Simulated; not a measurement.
# Te4Pt3: the cost of one run

Method: DFT PBE, scalar-relativistic, plane waves, PAW.

## (1) The starting structure

Symmetry: R-3m, No. 166, trigonal system. Conventional cell: a = 3.988 Å, b = 3.988 Å, c = 35.390 Å, α = 90.00°, β = 90.00°, γ = 120.00°. Te (site symmetry 3m) is surrounded by 3 Pt at 2.64 Å. Te (site symmetry 3m) has 3 Pt at 2.67 Å in its first shell of neighbours. Around Pt (site symmetry -3m) lie 6 Te at 2.67 Å. Around Pt (site symmetry 3m) lie 3 Te at 2.64 Å and 3 Pt at 2.73 Å.

As a file:

```
CELL_PARAMETERS angstrom
0.00000 -6.90742 0.00000
-11.96400 0.00000 0.00000
0.00000 2.30247 -11.79667
ATOMIC_POSITIONS crystal
Te 0.55700 0.66667 0.67100
Te 0.05700 0.83333 0.67100
Te 0.55700 0.33333 0.67100
Te 0.05700 0.50000 0.67100
Te 0.55700 0.00000 0.67100
Te 0.05700 0.16667 0.67100
Te 0.44300 0.66667 0.32900
Te 0.94300 0.83333 0.32900
Te 0.44300 0.33333 0.32900
Te 0.94300 0.50000 0.32900
Te 0.44300 0.00000 0.32900
Te 0.94300 0.16667 0.32900
Te 0.70500 0.66667 0.11500
Te 0.20500 0.83333 0.11500
Te 0.70500 0.33333 0.11500
Te 0.20500 0.50000 0.11500
Te 0.70500 0.00000 0.11500
Te 0.20500 0.16667 0.11500
Te 0.29500 0.66667 0.88500
Te 0.79500 0.83333 0.88500
Te 0.29500 0.33333 0.88500
Te 0.79500 0.50000 0.88500
Te 0.29500 0.00000 0.88500
Te 0.79500 0.16667 0.88500
Pt 0.00000 0.66667 0.00000
Pt 0.50000 0.83333 0.00000
Pt 0.00000 0.33333 0.00000
Pt 0.50000 0.50000 0.00000
Pt 0.00000 0.00000 0.00000
Pt 0.50000 0.16667 0.00000
Pt 0.85400 0.66667 0.56200
Pt 0.35400 0.83333 0.56200
Pt 0.85400 0.33333 0.56200
Pt 0.35400 0.50000 0.56200
Pt 0.85400 0.00000 0.56200
Pt 0.35400 0.16667 0.56200
Pt 0.14600 0.66667 0.43800
Pt 0.64600 0.83333 0.43800
Pt 0.14600 0.33333 0.43800
Pt 0.64600 0.50000 0.43800
Pt 0.14600 0.00000 0.43800
Pt 0.64600 0.16667 0.43800
```

The runs take a perfect supercell of 42 atoms; the defect goes to fractional position (0.167, 0.667, 0.167).

## (2) The perfect supercell

input.yaml reads:

```yaml
crystal:
  lattice:
    - [0.0, -6.907419, 1.0e-06]
    - [-11.964, 0.0, 0.0]
    - [0.0, 2.302473, -11.796667]
  atoms:
    - { symbol: Te, position: [0.557, 0.666667, 0.671] }
    - { symbol: Te, position: [0.057, 0.833333, 0.671] }
    - { symbol: Te, position: [0.557, 0.333333, 0.671] }
    - { symbol: Te, position: [0.057, 0.5, 0.671] }
    - { symbol: Te, position: [0.557, 0.0, 0.671] }
    - { symbol: Te, position: [0.057, 0.166667, 0.671] }
    - { symbol: Te, position: [0.443, 0.666667, 0.329] }
    - { symbol: Te, position: [0.943, 0.833333, 0.329] }
    - { symbol: Te, position: [0.443, 0.333333, 0.329] }
    - { symbol: Te, position: [0.943, 0.5, 0.329] }
    - { symbol: Te, position: [0.443, 0.0, 0.329] }
    - { symbol: Te, position: [0.943, 0.166667, 0.329] }
    - { symbol: Te, position: [0.705, 0.666667, 0.115] }
    - { symbol: Te, position: [0.205, 0.833333, 0.115] }
    - { symbol: Te, position: [0.705, 0.333333, 0.115] }
    - { symbol: Te, position: [0.205, 0.5, 0.115] }
    - { symbol: Te, position: [0.705, 0.0, 0.115] }
    - { symbol: Te, position: [0.205, 0.166667, 0.115] }
    - { symbol: Te, position: [0.295, 0.666667, 0.885] }
    - { symbol: Te, position: [0.795, 0.833333, 0.885] }
    - { symbol: Te, position: [0.295, 0.333333, 0.885] }
    - { symbol: Te, position: [0.795, 0.5, 0.885] }
    - { symbol: Te, position: [0.295, 0.0, 0.885] }
    - { symbol: Te, position: [0.795, 0.166667, 0.885] }
    - { symbol: Pt, position: [0.0, 0.666667, 0.0] }
    - { symbol: Pt, position: [0.5, 0.833333, 0.0] }
    - { symbol: Pt, position: [0.0, 0.333333, 0.0] }
    - { symbol: Pt, position: [0.5, 0.5, 0.0] }
    - { symbol: Pt, position: [0.0, 0.0, 0.0] }
    - { symbol: Pt, position: [0.5, 0.166667, 0.0] }
    - { symbol: Pt, position: [0.854, 0.666667, 0.562] }
    - { symbol: Pt, position: [0.354, 0.833333, 0.562] }
    - { symbol: Pt, position: [0.854, 0.333333, 0.562] }
    - { symbol: Pt, position: [0.354, 0.5, 0.562] }
    - { symbol: Pt, position: [0.854, 0.0, 0.562] }
    - { symbol: Pt, position: [0.354, 0.166667, 0.562] }
    - { symbol: Pt, position: [0.146, 0.666667, 0.438] }
    - { symbol: Pt, position: [0.646, 0.833333, 0.438] }
    - { symbol: Pt, position: [0.146, 0.333333, 0.438] }
    - { symbol: Pt, position: [0.646, 0.5, 0.438] }
    - { symbol: Pt, position: [0.146, 0.0, 0.438] }
    - { symbol: Pt, position: [0.646, 0.166667, 0.438] }
basis:
  ecutwfc: 420
  fft_grid_basis: typed
kpoints:
  mp_grid: { grid: [2, 1, 1] }
hamiltonian:
  xc: pbe
  pseudopotentials: { kind: paw }
scf:
  occupations: { method: gaussian, width: 0.05 }
output:
  forces: true
  stress: false
  eigenvalues: true
  bader: false
  write_density: true
  volumetric_format: npy
```

The run is started by

```sh
dft run input.yaml --threads 8 --pin off --max-ram 16384MiB --backend cpu --events-out ev --progress --plain --runs-dir out
```

What time and memory should one allow on 8 threads of Arm Neoverse N1, shared host?

About 16 s, with a peak of 3.5 GiB.
